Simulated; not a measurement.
# KRb2FeF6: one candidate structure

Where does KRb2FeF6 go from the start given, structure reported for this formula (Fm-3m, No. 225)?

Computed with an electronic-structure code (DFT PBE, scalar-relativistic, plane waves, PAW, unless a step's input says otherwise).

### Step 1. Starting point

It takes space group Fm-3m (No. 225, cubic). Conventional cell: a = 8.869 Å, b = 8.869 Å, c = 8.869 Å, α = 90.00°, β = 90.00°, γ = 90.00°. Around K (site symmetry m-3m) lie 6 F at 2.52 Å. Rb (site symmetry -43m) has 12 F at 3.15 Å in its first shell of neighbours. Fe (site symmetry m-3m) is surrounded by 6 F at 1.91 Å. F (site symmetry 4mm) has 1 Fe at 1.91 Å and 1 K at 2.52 Å in its first shell of neighbours.

As a file:

```xyz
10
Lattice="0.0000 4.4345 4.4345 4.4345 0.0000 4.4345 4.4345 4.4345 0.0000" Properties=species:S:1:pos:R:3 pbc="T T T"
K     4.4345    4.4345    4.4345
Rb    2.2172    2.2172    2.2172
Rb    6.6517    6.6517    6.6517
Fe    0.0000    0.0000    0.0000
F     1.9130    4.4345    4.4345
F     4.4345    1.9130    4.4345
F     6.9560    4.4345    4.4345
F     4.4345    6.9560    4.4345
F     4.4345    4.4345    1.9130
F     4.4345    4.4345    6.9560
```

### Step 2. A first look at the start

The input, input.yaml:

```yaml
crystal:
  lattice:
    - [0.0, 4.4345, 4.4345]
    - [4.4345, 0.0, 4.4345]
    - [4.4345, 4.4345, 0.0]
  atoms:
    - { symbol: K, position: [0.5, 0.5, 0.5] }
    - { symbol: Rb, position: [0.25, 0.25, 0.25] }
    - { symbol: Rb, position: [0.75, 0.75, 0.75] }
    - { symbol: Fe, position: [0.0, 0.0, 0.0], spin: 4.0 }
    - { symbol: F, position: [0.7843, 0.2157, 0.2157] }
    - { symbol: F, position: [0.2157, 0.7843, 0.2157] }
    - { symbol: F, position: [0.2157, 0.7843, 0.7843] }
    - { symbol: F, position: [0.7843, 0.2157, 0.7843] }
    - { symbol: F, position: [0.2157, 0.2157, 0.7843] }
    - { symbol: F, position: [0.7843, 0.7843, 0.2157] }
basis:
  ecutwfc: 420
kpoints:
  mp_grid: { grid: [4, 4, 4] }
hamiltonian:
  xc: pbe
scf:
  occupations: { method: gaussian, width: 0.1 }
  lower_state_search: "off"
output:
  forces: true
  stress: true
  eigenvalues: true
  populations: true
magnetization:
  spin_polarized: true
```

The run is started by

```console
$ dft run input.yaml --threads 1 --pin off --max-ram 2560MiB --backend cpu --events-out ev --progress --plain --runs-dir out
```

What it wrote (excerpt; [...] marks lines left out):

```text
Warning: RAYON_NUM_THREADS=1 ignored (pool sized by the plan → 1); use --threads N
[...]
Pseudopotentials: kind: paw
Pseudopotential: K, paw, valence charge 9, recommended cutoff 420 eV (normal), K.paw
Pseudopotential: Rb, paw, valence charge 9, recommended cutoff 420 eV (normal), Rb.paw
Pseudopotential: Fe, paw, valence charge 16, recommended cutoff 420 eV (normal), Fe.paw
Pseudopotential: F, paw, valence charge 7, recommended cutoff 420 eV (normal), F.paw
Functional definition: PBE
[...]
Crystal: 10 atoms, lattice volume = 174.407 Å³
Basis set: ecut = 420 eV, 3479 PW (Γ), exchange–correlation on 90×90×90 points (8 copies of the dense FFT grid, shifted against one another)
Bands: 55, of which v1, the nominal top of the filled ones, is band 43 counted from 1 (42 counted from 0)
Symmetry: 48 space group operations
Space group: Fm-3m (ITA 225), of the structure as read, at distance tolerance 5.6e-5 Å
Magnetic group: BNS 225.116 (UNI 1618), of the structure as read, at distance tolerance 5.6e-5 Å
k-points: 8 of 64
[...]
Starting moments: Σ|m| = 4 μB on 1 of 10 sites
[...]
SCF iter   1: F=—  HF=-17430.295534 eV  |F-HF|=—  |Δ(HF+E_count)|=         —  Δρ=2.40e-1 (↑1.11e-1 ↓2.40e-1)  dr2=1.66e2  dr2_m=1.40e1  M=0.253 μB ∫|m|=0.902 μB  β_m=0.30  ethr=3.10e-3  ⟨swp⟩=10.2  Hψ=4134  notcnv=0
[...]
spin=Collinear: Kerker preconditioning applied to the charge; magnetization (m = ρ↑ − ρ↓) channel mixes plain (no charge-response kernel on spin).
[...]
SCF converged after 15 iterations
Magnetization: 5.0000 μB (45.0000 up, 40.0000 down)
Absolute magnetization: 5.0451 μB (∫|ρ↑−ρ↓|, with the PAW one-centre terms)
Spin contamination: 0.0029 ħ² per cell (⟨S²⟩ above its minimum at these occupations)
[...]
Free energy (F): -17412.462166 eV
[...]
E sigma→0 (E₀):  -17412.462166 eV
Fermi energy:    5.034833 eV
[...]
--- Forces (eV/Å), atoms counted from 1 ---
  atom   1  K      0.00000000    -0.00000000    -0.00000000
  atom   2  Rb    -0.00000000     0.00000000     0.00000000
  atom   3  Rb    -0.00000000     0.00000000     0.00000000
  atom   4  Fe     0.00000000    -0.00000000    -0.00000000
  atom   5  F      0.78804542     0.00000000     0.00000000
  atom   6  F     -0.00000000     0.78804542     0.00000000
  atom   7  F     -0.78804542    -0.00000000    -0.00000000
  atom   8  F      0.00000000    -0.78804542     0.00000000
[...]
--- Stress (GPa, compression-positive) ---
        3.957063      -0.000000       0.000000
       -0.000000       3.957063       0.000000
        0.000000      -0.000000       3.957063
  P = ⅓ Tr σ = 3.9571 GPa (39.571 kbar)
--- Band table (eV; the first three rows and the last of 16) ---
[...]
--- Löwdin populations: 10 sites ---
  site symbol       q [e]    m [muB]
     0      K      8.1810     0.0061
     1     Rb      8.1262     0.0021
     2     Rb      8.1262     0.0021
     3     Fe     14.2904     4.0590
     4      F      7.6582     0.1501
     5      F      7.6582     0.1501
     6      F      7.6582     0.1501
     7      F      7.6582     0.1501
     8      F      7.6582     0.1501
     9      F      7.6582     0.1501
  spilling = 0.003849 (of n_electrons = 85.000000)
```

Wall time 30 s (1 thread of AMD EPYC, shared host); peak memory 0.59 GiB.

Site by site:

```csv
atom,moment in the atom's sphere (μB),Löwdin electrons
K1,0.01,8.18
Rb2,0.00,8.13
Rb3,0.00,8.13
Fe4,3.89,14.29
F5,0.11,7.66
F6,0.11,7.66
F7,0.11,7.66
F8,0.11,7.66
F9,0.11,7.66
F10,0.11,7.66
```

The Löwdin counts miss 0.33 of the 85 electrons, which the atomic orbitals do not span, so they are no charges.

Read-out: pressure 4.0 GPa, largest force 0.79 eV/Å, gap on this mesh 1.52 eV. Stress or forces are large, so a loose relaxation on a coarse mesh comes first.

### Step 3. A loose first relaxation

The input, input.yaml:

```yaml
crystal:
  lattice:
    - [0.0, 4.4345, 4.4345]
    - [4.4345, 0.0, 4.4345]
    - [4.4345, 4.4345, 0.0]
  atoms:
    - { symbol: K, position: [0.5, 0.5, 0.5] }
    - { symbol: Rb, position: [0.25, 0.25, 0.25] }
    - { symbol: Rb, position: [0.75, 0.75, 0.75] }
    - { symbol: Fe, position: [0.0, 0.0, 0.0], spin: 4.27 }
    - { symbol: F, position: [0.7843, 0.2157, 0.2157], spin: 0.12 }
    - { symbol: F, position: [0.2157, 0.7843, 0.2157], spin: 0.12 }
    - { symbol: F, position: [0.2157, 0.7843, 0.7843], spin: 0.12 }
    - { symbol: F, position: [0.7843, 0.2157, 0.7843], spin: 0.12 }
    - { symbol: F, position: [0.2157, 0.2157, 0.7843], spin: 0.12 }
    - { symbol: F, position: [0.7843, 0.7843, 0.2157], spin: 0.12 }
basis:
  ecutwfc: 420
kpoints:
  mp_grid: { grid: [4, 4, 4] }
hamiltonian:
  xc: pbe
scf:
  occupations: { method: gaussian, width: 0.1 }
  lower_state_search: "off"
output:
  forces: true
  stress: true
  eigenvalues: true
  populations: true
magnetization:
  spin_polarized: true
relax:
  adjacent_minimum: "off"
  f_tol: 0.04
  max_steps: 70
  cell: { stress_tol: 0.4 }
```

The run is started by

```console
$ dft run input.yaml --threads 1 --pin off --max-ram 2560MiB --backend cpu --events-out ev --progress --plain --runs-dir out
```

What it wrote:

```text
Warning: RAYON_NUM_THREADS=1 ignored (pool sized by the plan → 1); use --threads N
Engine: dft, x86_64-unknown-linux-gnu
[... 6 set-up lines as earlier in the session ...]
  parameter kappa = 0.804
  parameter beta = 0.06672455060314922
  exchange = pbe_x(kappa = kappa, mu = beta*pi^2/3)
  correlation = pbe_c(beta = beta)
Crystal: 10 atoms, lattice volume = 174.407 Å³
Basis set: ecut = 420 eV, 3479 PW (Γ), exchange–correlation on 90×90×90 points (8 copies of the dense FFT grid, shifted against one another)
Bands: 55, of which v1, the nominal top of the filled ones, is band 43 counted from 1 (42 counted from 0)
[... 2 set-up lines as earlier in the session ...]
Magnetic group: BNS 225.116 (UNI 1618), of the structure as read, at distance tolerance 5.6e-5 Å
k-points: 8 of 64
Non-local potential: K, projectors of the file, l = 0: 3, l = 1: 2, l = 2: 2
Non-local potential: Rb, projectors of the file, l = 0: 3, l = 1: 2, l = 2: 2
Non-local potential: Fe, projectors of the file, l = 0: 3, l = 1: 2, l = 2: 3, l = 3: 1
Non-local potential: F, projectors of the file, l = 0: 2, l = 1: 2, l = 2: 1
PAW form: soft (Blöchl's): semilocal exchange-correlation on the pseudo side does not see the compensation charge
PAW one-centre angular grid: K, 110 points (default); XC on 64 Gauss nodes
PAW one-centre angular grid: Rb, 110 points (default); XC on 64 Gauss nodes
PAW one-centre angular grid: Fe, 590 points (default); XC on 64 Gauss nodes
PAW one-centre angular grid: F, 110 points (default); XC on 64 Gauss nodes
Initial density: superposition of atomic densities (chi_scale 0.1, normalization cell, long waves kept (reshape's long-wave potential 0.02 eV rms))
Starting moments: Σ|m| = 4.99 μB on 7 of 10 sites
Initial wavefunctions: pseudopotential atomic-orbital guess
Functional: x = pbe(κ = 0.804, μ = 0.2195149727645171), c = pbe(β = 0.06672455060314922)
SCF iter   1: F=—  HF=-17429.681207 eV  |F-HF|=—  |Δ(HF+E_count)|=         —  Δρ=2.52e-1 (↑1.03e-1 ↓2.52e-1)  dr2=1.68e2  dr2_m=1.69e1  M=1.585 μB ∫|m|=1.688 μB  β_m=0.30  ethr=3.10e-3  ⟨swp⟩=10.3  Hψ=4137  notcnv=0
preconditioner: auto → Kerker (q_TF=auto, 2.420 Å⁻¹)  [metal: Δε(μ)=0.022 eV  Ē_g=13.326 eV  σ=0.100 eV  W_gap=0.12  n_scr=50 (ndim 8)  ℏωp=23.7 eV  f_vac=0.005  D(μ)=14.39/eV (n_scr^D=168)]
spin=Collinear: Kerker preconditioning applied to the charge; magnetization (m = ρ↑ − ρ↓) channel mixes plain (no charge-response kernel on spin).
SCF iter   2: F=—  HF=-17417.108636 eV  |F-HF|=—  |Δ(HF+E_count)|=    1.26e1  Δρ=9.13e-2 (↑4.03e-2 ↓9.13e-2)  dr2=2.78e1  dr2_m=1.65e0  M=4.595 μB ∫|m|=4.601 μB  β_m=0.30  ethr=3.10e-3  ⟨swp⟩=4.8  Hψ=2930  notcnv=0  defer=42
SCF iter   3: F=—  HF=-17413.994388 eV  |F-HF|=—  |Δ(HF+E_count)|=    3.11e0  Δρ=5.92e-2 (↑2.76e-2 ↓5.92e-2)  dr2=6.88e0  dr2_m=2.37e0  M=5.000 μB ∫|m|=5.011 μB  β_m=0.30  ethr=3.10e-3  ⟨swp⟩=3.4  Hψ=1979  notcnv=0  defer=85
SCF iter   4: F=—  HF=-17413.045127 eV  |F-HF|=—  |Δ(HF+E_count)|=   9.49e-1  Δρ=3.25e-2 (↑3.25e-2 ↓2.53e-2)  dr2=1.88e0  dr2_m=1.17e0  M=5.000 μB ∫|m|=5.013 μB  β_m=1.00  ethr=3.10e-3  ⟨swp⟩=3.1  Hψ=1895  notcnv=0  defer=89
SCF iter   5: F=—  HF=-17412.340470 eV  |F-HF|=—  |Δ(HF+E_count)|=   7.05e-1  Δρ=1.41e-2 (↑1.41e-2 ↓1.04e-2)  dr2=6.31e-1  dr2_m=1.27e-2  M=5.000 μB ∫|m|=5.033 μB  β_m=1.00  ethr=2.22e-3  ⟨swp⟩=3.4  Hψ=1874  notcnv=0  defer=86
SCF iter   6: F=—  HF=-17412.521517 eV  |F-HF|=—  |Δ(HF+E_count)|=   1.81e-1  Δρ=1.45e-2 (↑8.58e-3 ↓1.45e-2)  dr2=7.77e-1  dr2_m=2.73e-2  M=5.000 μB ∫|m|=5.042 μB  β_m=0.30  ethr=7.42e-4  ⟨swp⟩=3.8  Hψ=1724  notcnv=0  defer=86
SCF iter   7: F=—  HF=-17412.398769 eV  |F-HF|=—  |Δ(HF+E_count)|=   1.23e-1  Δρ=3.07e-3 (↑2.77e-3 ↓3.07e-3)  dr2=4.90e-2  dr2_m=8.61e-4  M=5.000 μB ∫|m|=5.041 μB  β_m=0.30  ethr=7.42e-4  ⟨swp⟩=3.1  Hψ=1865  notcnv=0  defer=87
SCF iter   8: F=—  HF=-17412.423879 eV  |F-HF|=—  |Δ(HF+E_count)|=   2.51e-2  Δρ=2.91e-3 (↑2.35e-3 ↓2.91e-3)  dr2=3.69e-2  dr2_m=3.63e-4  M=5.000 μB ∫|m|=5.041 μB  β_m=0.30  ethr=5.76e-5  ⟨swp⟩=2.0  Hψ=1552  notcnv=0  defer=87
Mixer restart at iter 8: flushing history
spin-set hold released at iteration 8 (site moments contracting): the magnetisation degrees of freedom join the quasi-Newton model from the next iteration; the mixer history was flushed
SCF iter   9: F=—  HF=-17412.439638 eV  |F-HF|=—  |Δ(HF+E_count)|=   1.58e-2  Δρ=1.33e-3 (↑1.33e-3 ↓9.83e-4)  dr2=8.97e-3  dr2_m=3.74e-4  M=5.000 μB ∫|m|=5.042 μB  β_m=0.56  ethr=4.34e-5  ⟨swp⟩=1.9  Hψ=881  notcnv=0  defer=87
SCF iter  10: F=—  HF=-17412.461199 eV  |F-HF|=—  |Δ(HF+E_count)|=   2.16e-2  Δρ=9.22e-4 (↑9.22e-4 ↓7.44e-4)  dr2=4.64e-3  dr2_m=8.57e-5  M=5.000 μB ∫|m|=5.044 μB  β_m=0.58  ethr=1.06e-5  ⟨swp⟩=2.0  Hψ=1513  notcnv=0  defer=87
SCF iter  11: F=—  HF=-17412.462134 eV  |F-HF|=—  |Δ(HF+E_count)|=   9.34e-4  Δρ=4.21e-4 (↑2.42e-4 ↓4.21e-4)  dr2=2.05e-3  dr2_m=3.29e-5  M=5.000 μB ∫|m|=5.045 μB  β_m=0.67  ethr=5.46e-6  ⟨swp⟩=2.0  Hψ=1505  notcnv=0  defer=87
SCF iter  12: F=—  HF=-17412.462090 eV  |F-HF|=—  |Δ(HF+E_count)|=   4.36e-5  Δρ=1.82e-4 (↑1.82e-4 ↓1.71e-4)  dr2=8.09e-4  dr2_m=3.18e-7  M=5.000 μB ∫|m|=5.045 μB  β_m=0.84  ethr=2.41e-6  ⟨swp⟩=1.2  Hψ=797  notcnv=0  defer=87
SCF iter  13: F=—  HF=-17412.462041 eV  |F-HF|=—  |Δ(HF+E_count)|=   4.90e-5  Δρ=1.62e-4 (↑7.26e-5 ↓1.62e-4)  dr2=1.34e-4  dr2_m=6.25e-6  M=5.000 μB ∫|m|=5.045 μB  β_m=0.92  ethr=9.51e-7  ⟨swp⟩=2.1  Hψ=1128  notcnv=0  defer=87
SCF iter  14: F=—  HF=-17412.462010 eV  |F-HF|=—  |Δ(HF+E_count)|=   3.11e-5  Δρ=2.84e-5 (↑2.06e-5 ↓2.84e-5)  dr2=8.39e-6  dr2_m=1.71e-7  M=5.000 μB ∫|m|=5.045 μB  β_m=0.96  ethr=1.58e-7  ⟨swp⟩=2.0  Hψ=1127  notcnv=0  defer=87
SCF iter  15: F=—  HF=-17412.462166 eV  |F-HF|=—  |Δ(HF+E_count)|=   1.56e-4  Δρ=1.37e-5 (↑9.99e-6 ↓1.37e-5)  dr2=2.09e-6  dr2_m=3.83e-8  M=5.000 μB ∫|m|=5.045 μB  β_m=0.98  ethr=9.87e-9  ⟨swp⟩=2.0  Hψ=1374  notcnv=0  defer=87
SCF iter  16: F=—  HF=-17412.462166 eV  |F-HF|=—  |Δ(HF+E_count)|=   4.25e-7  Δρ=9.27e-6 (↑4.83e-6 ↓9.27e-6)  dr2=4.40e-7  dr2_m=1.72e-8  M=5.000 μB ∫|m|=5.045 μB  β_m=0.99  ethr=2.46e-9  ⟨swp⟩=2.5  Hψ=1404  notcnv=0  defer=87
SCF iter  17: F=-17412.462166 eV  HF=-17412.462166 eV  |F-HF|=1.50e-9  |Δ(HF+E_count)|=   5.91e-8  Δρ=1.75e-6 (↑1.46e-6 ↓1.75e-6)  dr2=2.41e-8  dr2_m=2.57e-10  M=5.000 μB ∫|m|=5.045 μB  ethr=1.18e-10  ⟨swp⟩=12.1  Hψ=4396  notcnv=0
SCF 1 converged in 17 iterations: F = -17412.462166 eV  dr2 = 2.41e-8
relax step   1: F+E_penalty+E_count = -17412.46216569 eV  Δ(F+E_penalty+E_count) = +0.000e0 eV  max|allowed force component| = 7.880e-1 eV/Å  Δτ_max = 0.0000 Å  P = +3.957 GPa  Ω = 174.407 Å³  (17 SCF iters, dr2 threshold 1.00e-7 eV, accepted)
[... 16 lines left out ...]
relax step   2: F+E_penalty+E_count = -17412.56574417 eV  Δ(F+E_penalty+E_count) = -1.036e-1 eV  max|allowed force component| = 3.843e-1 eV/Å  Δτ_max = 0.0026 Å  P = +1.148 GPa  Ω = 181.626 Å³  energy of the carried Pulay correction = -1.855e-2 eV  (7 SCF iters, dr2 threshold 1.00e-6 eV, accepted)
[... 11 lines left out ...]
relax step   3: F+E_penalty+E_count = -17412.58870490 eV  Δ(F+E_penalty+E_count) = -2.296e-2 eV  max|allowed force component| = 4.413e-3 eV/Å  Δτ_max = 0.0187 Å  P = +0.132 GPa  Ω = 182.436 Å³  energy of the carried Pulay correction = -2.058e-2 eV  (6 SCF iters, dr2 threshold 1.00e-6 eV, accepted)
[... 11 lines left out ...]
relax step   4: F+E_penalty+E_count = -17412.61717182 eV  Δ(F+E_penalty+E_count) = -2.847e-2 eV  max|allowed force component| = 3.351e-3 eV/Å  Δτ_max = 0.0000 Å  P = +0.428 GPa  Ω = 182.436 Å³  stress off target by 4.28e-1 GPa  SCF on the basis re-selected at this cell (its energy is not comparable with the rows above)  (6 SCF iters)
[... 13 lines left out ...]
relax step   5: F+E_penalty+E_count = -17412.61522735 eV  Δ(F+E_penalty+E_count) = +1.944e-3 eV  max|allowed force component| = 2.035e-3 eV/Å  Δτ_max = 0.0039 Å  P = +0.051 GPa  Ω = 184.271 Å³  energy of the carried Pulay correction = -4.600e-3 eV  (6 SCF iters, dr2 threshold 4.57e-7 eV, accepted)
[... 9 lines left out ...]
relax step   6: F+E_penalty+E_count = -17412.61924240 eV  Δ(F+E_penalty+E_count) = -4.015e-3 eV  max|allowed force component| = 2.010e-3 eV/Å  Δτ_max = 0.0000 Å  P = +0.073 GPa  Ω = 184.271 Å³  stress off target by 7.33e-2 GPa  SCF on the basis re-selected at this cell (its energy is not comparable with the rows above)  (5 SCF iters)
basis re-selected at this cell: Δ(F+E_penalty+E_count) = -4.015e-3 eV, ΔP = +0.023 GPa vs the last step (what re-selecting the basis moved, of the pressure what is left beyond the Pulay correction that the steps carried, after the strain that the cell walked since its last selection, with what the two solves' SCF thresholds leave and, on support functions, any second-order correction that the steps lacked; it is no measure of the basis error at this ecutwfc). This SCF's stress stands 7.33e-2 GPa from its target on what of the cell is left free (relax.cell.stress_tol is 4.00e-1 GPa) and its largest allowed force component is 2.01e-3 eV/Å (relax.f_tol is 4.00e-2 eV/Å): within both
SCF converged after 5 iterations
Magnetization: 5.0000 μB (45.0000 up, 40.0000 down)
Absolute magnetization: 5.0488 μB (∫|ρ↑−ρ↓|, with the PAW one-centre terms)
Spin contamination: 0.0031 ħ² per cell (⟨S²⟩ above its minimum at these occupations)
Per-site moments (μB) at R_I (Å): [(0.007138662203475371, 1.0520490811651604), (0.0005443130820482837, 1.3228998846734956), (0.0005443130820482847, 1.322899884673495), (3.925938809711274, 0.8110355803435855), (0.11272157439144456, 0.8110355803435855), (0.11272157439144447, 0.8110355803435855), (0.11272157439144456, 0.8110355803435862), (0.11272157439144466, 0.8110355803435862), (0.11272157439144458, 0.8110355803435855), (0.11272157439144445, 0.8110355803435858)]
Free energy (F): -17412.619242 eV
Harris-Foulkes:  -17412.619242 eV  (|F-HF|=4.08e-8)
Internal energy: -17412.619242 eV  (E = F + TS)
E sigma→0 (E₀):  -17412.619242 eV
Fermi energy:    4.099715 eV
--- Per-component energies (eV) ---
  E_band       = -916.228962
  E_kinetic    = 2211.497918
  E_local      = -9736.961618  (includes V_loc(G=0)·N_el)
  E_nonlocal   = 1025.620268
  E_hartree    = 3790.310448
  E_xc         = -991.878375
  E_vxc        = -1202.237995  (∫ρ·V_xc dr)
  E_paw        = -8586.584506  (= ΣΔE_a)
  E_vpaw       = -794.785424  (= ΣTr[D̂ρ^β])
  E_aug_tail   = 0.013721  (compensation charges beyond the density's cutoff)
  E_ewald      = -5124.637100
  E_smearing   = -0.000000  (= −TS)
  E_closure    = 0.000000  (closes the sum)
  Σ components = -17412.619242   (vs F -17412.619242, Δ=0.00e0)
--- Forces (eV/Å), atoms counted from 1 ---
  atom   1  K      0.00000000     0.00000000     0.00000000
  atom   2  Rb     0.00000000     0.00000000     0.00000000
  atom   3  Rb    -0.00000000    -0.00000000    -0.00000000
  atom   4  Fe    -0.00000000     0.00000000    -0.00000000
  atom   5  F      0.00200950     0.00000000     0.00000000
  atom   6  F      0.00000000     0.00200950     0.00000000
  atom   7  F     -0.00200950    -0.00000000    -0.00000000
  atom   8  F     -0.00000000    -0.00200950    -0.00000000
  atom   9  F      0.00000000     0.00000000     0.00200950
  atom  10  F     -0.00000000    -0.00000000    -0.00200950
  max |Σ_I F_I| component: 3.47e-18 eV/Å
--- Stress (GPa, compression-positive) ---
        0.073302       0.000000      -0.000000
        0.000000       0.073302      -0.000000
       -0.000000      -0.000000       0.073302
  P = ⅓ Tr σ = 0.0733 GPa (0.733 kbar)
--- Band table (eV; the first three rows and the last of 16) ---
  k-point 0 ↑: bands = ["-86.9602", "-52.9279", "-52.9279", "-52.9279", "-24.0276", "-21.5769", "-21.5495", "-18.3252", "-18.0043", "-18.0043", "-18.0043", "-17.9443", "-17.9443", "-7.5945", "-7.5945", "-7.5945", "-5.7764", "-5.7764", "-5.7764", "-5.6196", "-5.6196", "-5.6196", "-1.8697", "-1.8697", "-1.5939", "-1.1474", "-1.1474", "-1.1474", "-0.2449", "-0.2449", "-0.2449", "0.9042", "0.9042", "0.9042", "1.0272", "1.0272", "1.0272", "1.3638", "1.3638", "1.3638", "1.4100", "1.4100", "1.4100", "3.1469", "3.1469", "7.8025", "10.5568", "10.5568", "11.1494", "11.1494", "11.1494", "11.9613", "11.9613", "11.9613", "13.4012"]
[... 3 lines left out ...]
--- Relaxed structure (4 steps of the walk, 4 accepted, 2 SCFs on fresh bases) ---
  F+E_penalty+E_count = -17412.61924240 eV   max|allowed force component| = 2.010e-3 eV/Å   (the final SCF, on the basis selected at the relaxed cell)
  cell:  # Å, volume = 184.2705 Å³
    - [3.885221175082887e-34, 4.51656887638484, 4.51656887638484]
    - [4.51656887638484, 5.700447461801942e-34, 4.51656887638484]
    - [4.51656887638484, 4.51656887638484, 3.6622986486437055e-34]
  atoms:
    - { symbol: K, position: [0.5, 0.5, 0.5] }
    - { symbol: Rb, position: [0.25, 0.25, 0.25] }
    - { symbol: Rb, position: [0.7499999999999999, 0.7499999999999999, 0.7499999999999999] }
    - { symbol: Fe, position: [-1.466955245216601e-19, 7.823761307821864e-20, -2.933910490433231e-20] }
    - { symbol: F, position: [0.7823406533531332, 0.2176593466468668, 0.2176593466468668] }
    - { symbol: F, position: [0.2176593466468668, 0.7823406533531332, 0.2176593466468668] }
    - { symbol: F, position: [0.21765934664686692, 0.7823406533531331, 0.782340653353133] }
    - { symbol: F, position: [0.7823406533531331, 0.21765934664686692, 0.782340653353133] }
    - { symbol: F, position: [0.21765934664686679, 0.21765934664686679, 0.7823406533531332] }
    - { symbol: F, position: [0.7823406533531331, 0.7823406533531331, 0.21765934664686692] }
--- Löwdin populations: 10 sites ---
  site symbol       q [e]    m [muB]
     0      K      8.1761     0.0056
     1     Rb      8.1273     0.0016
     2     Rb      8.1273     0.0016
     3     Fe     14.2769     4.0836
     4      F      7.6605     0.1464
     5      F      7.6605     0.1464
     6      F      7.6605     0.1464
     7      F      7.6605     0.1464
     8      F      7.6605     0.1464
     9      F      7.6605     0.1464
  spilling = 0.003877 (of n_electrons = 85.000000)
```

It took 2.1 min on 1 thread of AMD EPYC, shared host; peak memory 0.61 GiB.

Step by step:

```csv
step,energy from step 1 (eV/cell),largest force component (eV/Å),pressure (GPa),volume (Å³)
1,0.0000,0.7880,3.96,174.41
2,-0.1036,0.3843,1.15,181.63
3,-0.1265,0.0044,0.13,182.44
4,-0.1550,0.0034,0.43,182.44
5,-0.1531,0.0020,0.05,184.27
6,-0.1571,0.0020,0.07,184.27
```

Step 1 is the start. Steps 4, 6 each repeat the geometry before them on a plane-wave basis chosen anew, so the energy can jump there without any move.

Lengths and angles in the start's conventional setting:

|  | before | after | change |
| --- | --- | --- | --- |
| a (Å) | 8.869 | 9.033 | +1.9 % |
| b (Å) | 8.869 | 9.033 | +1.9 % |
| c (Å) | 8.869 | 9.033 | +1.9 % |
| volume (Å³/atom) | 17.44 | 18.43 | +5.7 % |
| shortest distance (Å) | 1.913 | 1.966 | +2.8 % |
| space group (0.01 Å) | Fm-3m | Fm-3m | same |

The run keeps the 48 symmetry operations of the start, so it could not have lowered the symmetry.

Site by site:

```csv
atom,moment in the atom's sphere (μB),Löwdin electrons
K1,0.01,8.18
Rb2,0.00,8.13
Rb3,0.00,8.13
Fe4,3.93,14.28
F5,0.11,7.66
F6,0.11,7.66
F7,0.11,7.66
F8,0.11,7.66
F9,0.11,7.66
F10,0.11,7.66
```

The Löwdin counts miss 0.33 of the 85 electrons, which the atomic orbitals do not span, so they are no charges.

[end of part 1 of 2]
